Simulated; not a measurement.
Write the native input for the program that does the following.

```
Task                : relaxation of cell and atoms
Functional          : PBEsol
Potentials or basis : built-in PAW
Cutoff              : 420 eV (not typed: the program's choice for these potentials)
k mesh              : 8 × 8 × 8
Occupations         : fermi-dirac, width 0.05 eV
Spin                : no spin polarisation
```

Crystal: Al2Pd.

```
Pd Al
1.0
     0.00000    2.94954    2.94954
     2.94954    0.00000    2.94954
     2.94954    2.94954    0.00000
Pd Al
1 2
Direct
  0.00000 0.00000 0.00000
  0.75000 0.75000 0.75000
  0.25000 0.25000 0.25000
```

The cell comes from a database or a generator and needn't be the stable form of this composition.

One way to write it, as run:

input.yaml

```yaml
crystal:
  lattice:
    - [0.0, 2.9495355677, 2.9495355677]
    - [2.9495355677, 0.0, 2.9495355677]
    - [2.9495355677, 2.9495355677, 0.0]
  atoms:
    - { symbol: Pd, position: [0.0, 0.0, 0.0] }
    - { symbol: Al, position: [0.75, 0.75, 0.75] }
    - { symbol: Al, position: [0.25, 0.25, 0.25] }
hamiltonian:
  xc: pbesol
  pseudopotentials: { kind: paw }
kpoints:
  mp_grid: { grid: [8, 8, 8] }
scf:
  occupations: { method: fermi_dirac, width: 0.05 }
output:
  forces: true
  stress: true
  eigenvalues: true
  write_density: true
  write_potential: true
  elf: true
  volumetric_format: npy
relax:
  f_tol: 0.01
  max_steps: 40
  cell: { stress_tol: 0.05 }
```

Potentials or basis: built-in PAW.

Run with:

```sh
$ dft run input.yaml --threads 2 --pin off --max-ram 5632MiB --backend cpu --events-out ev --progress --plain --runs-dir out
```

It gave:

```
Relaxed volume                         : 17.01 Å³/atom
Relaxed cell                           : a = 4.163 Å, b = 4.163 Å, c = 4.163 Å, α = 60.00°, β = 60.00°, γ = 60.00°
Space group after relaxing (to 0.05 Å) : Fm-3m (No. 225)
Energy gained by relaxing              : 0.2 meV/atom
Ionic steps                            : 4
Pressure after relaxing                : 0.0 GPa
Band gap on the k mesh                 : none (metal or under the smearing width)
```

Caveat: the plane-wave basis is chosen anew once the cell has moved, so the energies of steps on either side of that aren't comparable; the PAW data sets come from PBE, with cores solved anew for the run's functional, which leaves a small shift of forces and pressure.

Run time: 5.1 s on 2 threads of Intel(R) Xeon(R) Platinum 8259CL CPU @ 2.50GHz (Skylake/Cascade Lake), with other jobs on the host, peak memory 0.36 GiB.
